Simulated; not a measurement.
# In3GaN4: Ge on a In site, part 2 of 3

What does Ge on a In site do to the electrons of In3GaN4? The defect is relaxed in a supercell and its densities are compared with the perfect crystal's.

DFT PBE, scalar-relativistic, plane waves, PAW. Earlier steps stand in the parts before.

### Step 3. Relaxing the defect cell

Atoms within 3.2 Å of the site are nudged at random by about 0.03 Å and given small starting moments, so that symmetry and spin can break.

input.yaml

```yaml
crystal:
  lattice:
    - [6.98576, 0.0, 0.0]
    - [-3.49288, 6.049846, 0.0]
    - [0.0, 0.0, 11.354861]
  atoms:
    - { symbol: Ge, position: [0.0009610781, 0.0005746212, 0.749467278], spin: 0.5 }
    - { symbol: In, position: [0.0, 0.5, 0.749555] }
    - { symbol: In, position: [0.5, 0.0, 0.749555] }
    - { symbol: In, position: [0.5, 0.5, 0.749555] }
    - { symbol: In, position: [0.166667, 0.333333, 0.00844] }
    - { symbol: In, position: [0.166667, 0.833333, 0.00844] }
    - { symbol: In, position: [0.666667, 0.333333, 0.00844] }
    - { symbol: In, position: [0.666667, 0.833333, 0.00844] }
    - { symbol: In, position: [0.166667, 0.333333, 0.490524] }
    - { symbol: In, position: [0.166667, 0.833333, 0.490524] }
    - { symbol: In, position: [0.666667, 0.333333, 0.490524] }
    - { symbol: In, position: [0.666667, 0.833333, 0.490524] }
    - { symbol: Ga, position: [0.0, 0.0, 0.246741] }
    - { symbol: Ga, position: [0.0, 0.5, 0.246741] }
    - { symbol: Ga, position: [0.5, 0.0, 0.246741] }
    - { symbol: Ga, position: [0.5, 0.5, 0.246741] }
    - { symbol: "N", position: [0.0, 0.0, 0.074718] }
    - { symbol: "N", position: [0.0, 0.5, 0.074718] }
    - { symbol: "N", position: [0.5, 0.0, 0.074718] }
    - { symbol: "N", position: [0.5, 0.5, 0.074718] }
    - { symbol: "N", position: [0.0022112224, -0.0045089826, 0.5566252254], spin: 0.5 }
    - { symbol: "N", position: [0.0, 0.5, 0.5581] }
    - { symbol: "N", position: [0.5, 0.0, 0.5581] }
    - { symbol: "N", position: [0.5, 0.5, 0.5581] }
    - { symbol: "N", position: [0.166667, 0.333333, 0.296412] }
    - { symbol: "N", position: [0.166667, 0.833333, 0.296412] }
    - { symbol: "N", position: [0.666667, 0.333333, 0.296412] }
    - { symbol: "N", position: [0.666667, 0.833333, 0.296412] }
    - { symbol: "N", position: [0.1720607505, 0.3313264224, 0.8184612798], spin: 0.5 }
    - { symbol: "N", position: [0.1704619481, 0.8314150388, 0.8170752721], spin: 0.5 }
    - { symbol: "N", position: [0.666667, 0.333333, 0.816308] }
    - { symbol: "N", position: [0.6716778723, 0.8408283834, 0.8158789757], spin: 0.5 }
magnetization:
  spin_polarized: true
basis:
  ecutwfc: 420
  fft_grid_basis: typed
kpoints:
  mp_grid: { grid: [3, 3, 1] }
hamiltonian:
  xc: pbe
  pseudopotentials: { kind: paw }
scf:
  occupations: { method: gaussian, width: 0.05 }
output:
  forces: true
  stress: false
  eigenvalues: false
  bader: false
  write_density: false
  volumetric_format: npy
  populations: true
relax:
  adjacent_minimum: "off"
  max_steps: 30
  f_tol: 0.05
```

Run with:

```sh
$ dft run input.yaml --threads 4 --pin off --max-ram 10240MiB --backend cpu --events-out ev --progress --plain --runs-dir out
```

Output:

```text
settings of this run that can trade accuracy for cost: output.eigenvalues: false. Do not mix this run's numbers with those of runs without the same settings; the input reference describes each key
Warning: RAYON_NUM_THREADS=4 ignored (pool sized by the plan → 4); use --threads N
Engine: dft, aarch64-unknown-linux-gnu
Pseudopotentials: kind: paw
Pseudopotential: Ge, paw, valence charge 14, recommended cutoff 420 eV (normal), Ge.paw
Pseudopotential: In, paw, valence charge 13, recommended cutoff 420 eV (normal), In.paw
Pseudopotential: Ga, paw, valence charge 13, recommended cutoff 420 eV (normal), Ga.paw
Pseudopotential: N, paw, valence charge 5, recommended cutoff 420 eV (normal), N.paw
Functional definition: PBE
  parameter kappa = 0.804
  parameter beta = 0.06672455060314922
  exchange = pbe_x(kappa = kappa, mu = beta*pi^2/3)
  correlation = pbe_c(beta = beta)
Crystal: 32 atoms, lattice volume = 479.888 Å³
Basis set: ecut = 420 eV, 9415 PW (Γ), exchange–correlation on 96×96×160 points (8 copies of the dense FFT grid, shifted against one another)
Bands: 178, of which v1, the nominal top of the filled ones, is band 145 counted from 1 (144 counted from 0)
Symmetry: 1 space group operations
Space group: P1 (ITA 1), of the structure as read, at distance tolerance 7.8e-5 Å
Magnetic group: BNS 1.1 (UNI 1), of the structure as read, at distance tolerance 7.8e-5 Å
k-points: 5 of 9 (time reversal used)
Non-local potential: Ge, projectors of the file, l = 0: 2, l = 1: 2, l = 2: 3, l = 3: 1
Non-local potential: In, projectors of the file, l = 0: 2, l = 1: 2, l = 2: 2, l = 3: 2
Non-local potential: Ga, projectors of the file, l = 0: 2, l = 1: 2, l = 2: 3, l = 3: 1
Non-local potential: N, projectors of the file, l = 0: 2, l = 1: 2, l = 2: 1
PAW form: soft (Blöchl's): semilocal exchange-correlation on the pseudo side does not see the compensation charge
PAW one-centre angular grid: Ge, 590 points (default); XC on 64 Gauss nodes
PAW one-centre angular grid: In, 590 points (default); XC on 64 Gauss nodes
PAW one-centre angular grid: Ga, 590 points (default); XC on 64 Gauss nodes
PAW one-centre angular grid: N, 110 points (default); XC on 64 Gauss nodes
Initial density: superposition of atomic densities (chi_scale 0.1, normalization cell, long waves kept (reshape's long-wave potential 0.18 eV rms))
Starting moments: Σ|m| = 2.5 μB on 5 of 32 sites
Initial wavefunctions: pseudopotential atomic-orbital guess
Functional: x = pbe(κ = 0.804, μ = 0.2195149727645171), c = pbe(β = 0.06672455060314922)
SCF iter   1: F=—  HF=-87154.372410 eV  |F-HF|=—  |Δ(HF+E_count)|=         —  Δρ=4.30e-2 (↑3.89e-2 ↓4.30e-2)  dr2=3.67e1  dr2_m=7.89e-1  M=0.556 μB ∫|m|=0.738 μB  β_m=0.30  ethr=3.10e-3  ⟨swp⟩=6.0  Hψ=7443  notcnv=0  defer=2
preconditioner: auto → Resta (q_TF=auto, 2.507 Å⁻¹)  ε∞=4.5  [insulator: Δε(μ)=0.190 eV  Ē_g=15.496 eV  σ=0.050 eV  W_gap=0.82  n_scr=134 (ndim 8)  ℏωp=28.8 eV  f_vac=0.000  D(μ)=4.71/eV (n_scr^D=22)  ε∞_Penn≈4.5]
spin=Collinear: Resta preconditioning applied to the charge; magnetization (m = ρ↑ − ρ↓) channel mixes plain (no charge-response kernel on spin).
SCF iter   2: F=—  HF=-87147.636216 eV  |F-HF|=—  |Δ(HF+E_count)|=    6.74e0  Δρ=2.45e-2 (↑2.21e-2 ↓2.45e-2)  dr2=9.41e0  dr2_m=4.04e-1  M=0.556 μB ∫|m|=0.692 μB  β_m=0.30  ethr=3.10e-3  ⟨swp⟩=2.0  Hψ=2492  notcnv=0  defer=266
SCF iter   3: F=—  HF=-87145.853428 eV  |F-HF|=—  |Δ(HF+E_count)|=    1.78e0  Δρ=1.38e-2 (↑1.38e-2 ↓1.36e-2)  dr2=1.65e0  dr2_m=2.09e-1  M=0.577 μB ∫|m|=0.686 μB  β_m=0.30  ethr=3.10e-3  ⟨swp⟩=2.0  Hψ=2361  notcnv=0  defer=270
SCF iter   4: F=—  HF=-87145.619818 eV  |F-HF|=—  |Δ(HF+E_count)|=   2.34e-1  Δρ=6.00e-3 (↑6.00e-3 ↓5.05e-3)  dr2=1.02e-1  dr2_m=1.10e-1  M=0.567 μB ∫|m|=0.656 μB  β_m=0.30  ethr=5.71e-4  ⟨swp⟩=3.0  Hψ=3017  notcnv=0  defer=270
SCF iter   5: F=—  HF=-87145.649997 eV  |F-HF|=—  |Δ(HF+E_count)|=   3.02e-2  Δρ=4.18e-3 (↑4.18e-3 ↓3.94e-3)  dr2=4.15e-2  dr2_m=5.92e-2  M=0.560 μB ∫|m|=0.634 μB  β_m=0.30  ethr=3.52e-5  ⟨swp⟩=1.5  Hψ=1645  notcnv=0  defer=270
SCF iter   6: F=—  HF=-87145.678968 eV  |F-HF|=—  |Δ(HF+E_count)|=   2.90e-2  Δρ=2.93e-3 (↑2.73e-3 ↓2.93e-3)  dr2=8.73e-3  dr2_m=3.25e-2  M=0.554 μB ∫|m|=0.617 μB  β_m=0.30  ethr=1.44e-5  ⟨swp⟩=2.9  Hψ=3295  notcnv=0  defer=270
SCF iter   7: F=—  HF=-87145.691105 eV  |F-HF|=—  |Δ(HF+E_count)|=   1.21e-2  Δρ=2.10e-3 (↑2.01e-3 ↓2.10e-3)  dr2=1.44e-3  dr2_m=1.82e-2  M=0.549 μB ∫|m|=0.604 μB  β_m=0.30  ethr=3.02e-6  ⟨swp⟩=2.1  Hψ=2588  notcnv=0  defer=270
Mixer restart at iter 7: flushing history
spin-set hold released at iteration 7 (site moments contracting): the magnetisation degrees of freedom join the quasi-Newton model from the next iteration; the mixer history was flushed
SCF iter   8: F=—  HF=-87145.694674 eV  |F-HF|=—  |Δ(HF+E_count)|=   3.57e-3  Δρ=1.58e-3 (↑1.53e-3 ↓1.58e-3)  dr2=8.12e-4  dr2_m=1.04e-2  M=0.544 μB ∫|m|=0.592 μB  β_m=0.65  ethr=5.00e-7  ⟨swp⟩=2.0  Hψ=2740  notcnv=0  defer=270
SCF iter   9: F=—  HF=-87145.700724 eV  |F-HF|=—  |Δ(HF+E_count)|=   6.05e-3  Δρ=2.62e-4 (↑2.62e-4 ↓2.52e-4)  dr2=5.85e-5  dr2_m=2.79e-4  M=0.513 μB ∫|m|=0.545 μB  β_m=0.82  ethr=2.81e-7  ⟨swp⟩=3.1  Hψ=3081  notcnv=0  defer=270
SCF iter  10: F=—  HF=-87145.701038 eV  |F-HF|=—  |Δ(HF+E_count)|=   3.15e-4  Δρ=1.10e-4 (↑1.06e-4 ↓1.10e-4)  dr2=8.47e-5  dr2_m=3.47e-5  M=0.499 μB ∫|m|=0.527 μB  β_m=0.79  ethr=2.02e-8  ⟨swp⟩=4.0  Hψ=5569  notcnv=0
SCF iter  11: F=—  HF=-87145.701034 eV  |F-HF|=—  |Δ(HF+E_count)|=   4.84e-6  Δρ=3.88e-5 (↑3.88e-5 ↓3.60e-5)  dr2=8.60e-6  dr2_m=4.15e-6  M=0.492 μB ∫|m|=0.518 μB  β_m=0.79  ethr=2.02e-8  ⟨swp⟩=2.0  Hψ=5182  notcnv=0
SCF iter  12: F=—  HF=-87145.701037 eV  |F-HF|=—  |Δ(HF+E_count)|=   3.23e-6  Δρ=2.21e-5 (↑2.21e-5 ↓1.69e-5)  dr2=2.56e-6  dr2_m=1.24e-6  M=0.488 μB ∫|m|=0.514 μB  β_m=0.78  ethr=2.97e-9  ⟨swp⟩=3.0  Hψ=4605  notcnv=0
SCF iter  13: F=—  HF=-87145.701038 eV  |F-HF|=—  |Δ(HF+E_count)|=   7.00e-7  Δρ=1.14e-5 (↑1.11e-5 ↓1.14e-5)  dr2=3.68e-7  dr2_m=4.81e-7  M=0.486 μB ∫|m|=0.512 μB  β_m=0.89  ethr=8.86e-10  ⟨swp⟩=3.0  Hψ=4264  notcnv=0
SCF iter  14: F=-87145.701038 eV  HF=-87145.701038 eV  |F-HF|=2.15e-7  |Δ(HF+E_count)|=   8.68e-7  Δρ=5.59e-6 (↑5.59e-6 ↓4.30e-6)  dr2=2.01e-7  dr2_m=7.62e-8  M=0.484 μB ∫|m|=0.510 μB  ethr=1.27e-10  ⟨swp⟩=2.0  Hψ=3261  notcnv=0
SCF 1 converged in 14 iterations: F = -87145.701038 eV  dr2 = 2.01e-7
relax step   1: F+E_penalty+E_count = -87145.70103823 eV  Δ(F+E_penalty+E_count) = +0.000e0 eV  max|allowed force component| = 1.776e0 eV/Å  Δτ_max = 0.0000 Å  (14 SCF iters, dr2 threshold 6.25e-5 eV, accepted)
[... 19 lines left out ...]
relax step   2: F+E_penalty+E_count = -87146.46227522 eV  Δ(F+E_penalty+E_count) = -7.612e-1 eV  max|allowed force component| = 1.377e0 eV/Å  Δτ_max = 0.1375 Å  (9 SCF iters, dr2 threshold 1.00e-4 eV, accepted)
[... 12 lines left out ...]
relax step   3: F+E_penalty+E_count = -87146.68429860 eV  Δ(F+E_penalty+E_count) = -2.220e-1 eV  max|allowed force component| = 6.722e-1 eV/Å  Δτ_max = 0.1303 Å  (7 SCF iters, dr2 threshold 1.00e-4 eV, accepted)
[... 9 lines left out ...]
relax step   4: F+E_penalty+E_count = -87146.76451346 eV  Δ(F+E_penalty+E_count) = -8.021e-2 eV  max|allowed force component| = 4.582e-1 eV/Å  Δτ_max = 0.0437 Å  (5 SCF iters, dr2 threshold 1.00e-4 eV, accepted)
[... 10 lines left out ...]
relax step   5: F+E_penalty+E_count = -87146.77596944 eV  Δ(F+E_penalty+E_count) = -1.146e-2 eV  max|allowed force component| = 3.084e-2 eV/Å  Δτ_max = 0.0352 Å  (5 SCF iters, dr2 threshold 5.00e-5 eV, accepted)
[... 13 lines left out ...]
relax step   6: F+E_penalty+E_count = -87146.77597266 eV  Δ(F+E_penalty+E_count) = -3.213e-6 eV  max|allowed force component| = 3.180e-2 eV/Å  Δτ_max = 0.0000 Å  (6 SCF iters, accepted)
SCF converged after 6 iterations
Magnetization: 0.0000 μB (144.5000 up, 144.5000 down)
Absolute magnetization: 0.0000 μB (∫|ρ↑−ρ↓|, with the PAW one-centre terms)
Spin contamination: 0.0000 ħ² per cell (⟨S²⟩ above its minimum at these occupations)
Per-site moments (μB) at R_I (Å): [(4.560427243297411e-7, 0.799826548320223), (1.8057549596365372e-7, 0.8864753079149855), (1.8047009555080366e-7, 0.8864699832723405), (1.8058178769438196e-7, 0.8864809282342833), (8.768571610547471e-8, 0.8840630484102008), (8.757014705329371e-8, 0.8840556933471448), (3.848997187881644e-8, 0.8884907107516177), (8.759938614939094e-8, 0.8840639080908512), (9.530891674454806e-8, 0.8880958696280417), (9.513543567662796e-8, 0.8881097016979582), (8.689070663154784e-8, 0.8921246904072232), (9.520100429466383e-8, 0.8881045327340341), (7.052308511727614e-8, 0.8058989874113331), (1.0885281979327495e-7, 0.8154413165177681), (1.0880987493063793e-7, 0.8154526810009337), (1.0875041568941372e-7, 0.8154491511208332), (1.032527080291812e-6, 0.8058989874113331), (1.2425153100364337e-6, 0.8154413165177681), (1.2423292991972264e-6, 0.8154526810009337), (1.2428340493749126e-6, 0.8154491511208332), (1.4031273358813085e-6, 0.799826548320223), (1.2868444086466625e-6, 0.8880958696280417), (1.2874675315229675e-6, 0.8881097016979582), (1.28836019913782e-6, 0.8880977729398165), (1.5040513424926244e-6, 0.8610907466565286), (1.5050657295101538e-6, 0.861074370539031), (1.6616558830910584e-6, 0.8628368776894506), (1.5060702244611868e-6, 0.8611175959753842), (2.213931622526465e-6, 0.8022783386596153), (2.215316984160489e-6, 0.8022940492702584), (1.7781426291669622e-6, 0.8864699832723405), (2.2170561633017324e-6, 0.802274150411496)]
Free energy (F): -87146.775973 eV
Harris-Foulkes:  -87146.775973 eV  (|F-HF|=9.02e-10)
Internal energy: -87146.757578 eV  (E = F + TS)
E sigma→0 (E₀):  -87146.766775 eV
Entropy (-TS):   -0.018395 eV (-0.575 meV/atom)
Fermi energy:    10.435222 eV
--- Per-component energies (eV) ---
  E_band       = -343.608065
  E_kinetic    = 5306.232597
  E_local      = -25070.245413  (includes V_loc(G=0)·N_el)
  E_nonlocal   = 6928.074560
  E_hartree    = 10378.369716
  E_xc         = -3658.276337
  E_vxc        = -2583.598051  (∫ρ·V_xc dr)
  E_paw        = -57764.842292  (= ΣΔE_a)
  E_vpaw       = -5680.812513  (= ΣTr[D̂ρ^β])
  E_aug_tail   = 0.001635  (compensation charges beyond the density's cutoff)
  E_ewald      = -23266.072043
  E_smearing   = -0.018395  (= −TS)
  E_closure    = 0.000000  (closes the sum)
  Σ components = -87146.775973   (vs F -87146.775973, Δ=0.00e0)
--- Forces (eV/Å), atoms counted from 1 ---
  atom   1  Ge     0.00044694    -0.00017519    -0.02340586
  atom   2  In    -0.00172571    -0.00056739    -0.00879307
  atom   3  In    -0.00010307     0.00142645    -0.00868930
  atom   4  In     0.00175199    -0.00058304    -0.00861029
  atom   5  In    -0.00006275     0.01873033     0.01372536
  atom   6  In     0.01668561    -0.00944131     0.01337943
  atom   7  In    -0.00006937    -0.00054658    -0.01396178
  atom   8  In    -0.01628052    -0.00895535     0.01319689
  atom   9  In    -0.00002812     0.00708558    -0.01298905
  atom  10  In     0.00653396    -0.00392770    -0.01261533
  atom  11  In    -0.00028940    -0.00026860     0.00437101
  atom  12  In    -0.00644429    -0.00367681    -0.01287892
  atom  13  Ga    -0.00031186    -0.00013983    -0.03180050
  atom  14  Ga     0.00559343     0.00380905    -0.00373228
  atom  15  Ga    -0.00001437    -0.00710765    -0.00417846
  atom  16  Ga    -0.00585709     0.00332898    -0.00361394
  atom  17  N     -0.00006207    -0.00000610    -0.00427605
  atom  18  N      0.00154791     0.00086890     0.01013867
  atom  19  N      0.00007578    -0.00141034     0.01026223
  atom  20  N     -0.00142644     0.00081655     0.01048488
  atom  21  N     -0.00003407     0.00040297    -0.00004445
  atom  22  N     -0.00226846    -0.00131514     0.00549235
  atom  23  N      0.00011562     0.00251781     0.00502505
  atom  24  N      0.00206367    -0.00124311     0.00546868
  atom  25  N      0.00041655    -0.00424412     0.00599897
  atom  26  N     -0.00346655     0.00186226     0.00695103
  atom  27  N     -0.00023879     0.00025372     0.00290000
  atom  28  N      0.00391190     0.00227873     0.00648140
  atom  29  N      0.00021049     0.00080006     0.01123315
  atom  30  N      0.00034302    -0.00019497     0.01093592
  atom  31  N     -0.00018780     0.00009991     0.00260659
  atom  32  N     -0.00082620    -0.00047780     0.01093683
  max |Σ_I F_I| component: 8.38e-7 eV/Å
--- Relaxed structure (6 steps of the walk, 6 accepted, 0 SCFs on fresh bases) ---
  F+E_penalty+E_count = -87146.77597266 eV   max|allowed force component| = 3.180e-2 eV/Å
  atoms:
    - { symbol: Ge, position: [0.0005354179732472283, -2.117831479121779e-5, 0.7505832040723438] }
    - { symbol: In, position: [-0.0033795581530332575, 0.49802513808801796, 0.7479917234326571] }
    - { symbol: In, position: [0.5025118549367028, 0.00391786456700958, 0.7479962886560515] }
    - { symbol: In, position: [0.5025029457201696, 0.49801573515832476, 0.7479918541582332] }
    - { symbol: In, position: [0.1650511127135234, 0.32901423554584064, 0.006571186886874326] }
    - { symbol: In, position: [0.16504689828513364, 0.8354761081430164, 0.006582455070747829] }
    - { symbol: In, position: [0.6672130643498024, 0.3333256991396816, 0.011313131677880473] }
    - { symbol: In, position: [0.6715020282799241, 0.8354646910024469, 0.006584376565066532] }
    - { symbol: In, position: [0.16590569496284774, 0.3307002947966546, 0.49384704984975314] }
    - { symbol: In, position: [0.16590630456598432, 0.8346508347598562, 0.493834228256197] }
    - { symbol: In, position: [0.667230588764816, 0.33333155559897437, 0.48683326216129813] }
    - { symbol: In, position: [0.6698341547786871, 0.8346363073625183, 0.49384037687730403] }
    - { symbol: Ga, position: [0.0005437914045191719, -7.111208421963707e-6, 0.24858660910306513] }
    - { symbol: Ga, position: [0.0019829870748991063, 0.5006983575749954, 0.24681370105239558] }
    - { symbol: Ga, position: [0.4998247322335506, -0.0014431161036978423, 0.24681507896236293] }
    - { symbol: Ga, position: [0.4998186250520612, 0.50070533458976, 0.24681322180430657] }
    - { symbol: N, position: [0.0005347763534042434, -8.248486733756723e-6, 0.07652862318554184] }
    - { symbol: N, position: [0.004069067333405285, 0.5017504011966955, 0.0727219929475875] }
    - { symbol: N, position: [0.4987725805071742, -0.003538743522752053, 0.0727209769931192] }
    - { symbol: N, position: [0.4987698959355146, 0.5017416836849792, 0.07271983753759026] }
    - { symbol: N, position: [0.0005382930660400578, -1.878921975139361e-5, 0.5798216729198395] }
    - { symbol: N, position: [-0.0007181249148753288, 0.4993648899130547, 0.5573905958588327] }
    - { symbol: N, position: [0.5011885652842043, 0.0012773394213989404, 0.5573958368421478] }
    - { symbol: N, position: [0.5011946430165486, 0.49934892194935027, 0.5573911078104345] }
    - { symbol: N, position: [0.16649874191897196, 0.33191282411000517, 0.2988164852614377] }
    - { symbol: N, position: [0.16650402531836933, 0.8340323558833352, 0.2988021562751591] }
    - { symbol: N, position: [0.6672121646597162, 0.33331892153098713, 0.2928842926107276] }
    - { symbol: N, position: [0.6686081797782208, 0.8340212802410315, 0.2988080870728103] }
    - { symbol: N, position: [0.1517212864666628, 0.30234982360196844, 0.8087595532924874] }
    - { symbol: N, position: [0.15173019525276604, 0.8488014652308089, 0.808767778919424] }
    - { symbol: N, position: [0.6672165427161236, 0.33332290558146915, 0.8188255708967739] }
    - { symbol: N, position: [0.698172395764918, 0.8487967013839661, 0.8087687139895491] }
--- Löwdin populations: 32 sites ---
  site symbol       q [e]    m [muB]
     0     Ge     12.8815     0.0000
     1     In     12.1506     0.0000
     2     In     12.1506     0.0000
     3     In     12.1506     0.0000
     4     In     12.1182     0.0000
     5     In     12.1182     0.0000
     6     In     12.1030     0.0000
     7     In     12.1182     0.0000
     8     In     12.1413     0.0000
     9     In     12.1413     0.0000
    10     In     12.1380     0.0000
    11     In     12.1413     0.0000
    12     Ga     12.3072     0.0000
    13     Ga     12.2975     0.0000
    14     Ga     12.2975     0.0000
    15     Ga     12.2975     0.0000
    16      N      5.8248     0.0000
    17      N      5.8181     0.0000
    18      N      5.8181     0.0000
    19      N      5.8181     0.0000
    20      N      5.8215     0.0000
    21      N      5.8522     0.0000
    22      N      5.8522     0.0000
    23      N      5.8522     0.0000
    24      N      5.7203     0.0000
    25      N      5.7203     0.0000
    26      N      5.7263     0.0000
    27      N      5.7203     0.0000
    28      N      5.8097     0.0000
    29      N      5.8097     0.0000
    30      N      5.8513     0.0000
    31      N      5.8097     0.0000
  spilling = 0.002154 (of n_electrons = 289.000000)
settings of this run that can trade accuracy for cost: output.eigenvalues: false. Do not mix this run's numbers with those of runs without the same settings; the input reference describes each key
```

It took 5.5 min on 4 threads of Arm Neoverse N1, shared host; peak memory 2.1 GiB.

| step | energy from step 1 (eV) | largest force component (eV/Å) |
| --- | --- | --- |
| 1 | 0.000 | 1.776 |
| 2 | -0.761 | 1.377 |
| 3 | -0.983 | 0.672 |
| 4 | -1.063 | 0.458 |
| 5 | -1.075 | 0.031 |
| 6 | -1.075 | 0.032 |

[end of part 2 of 3]
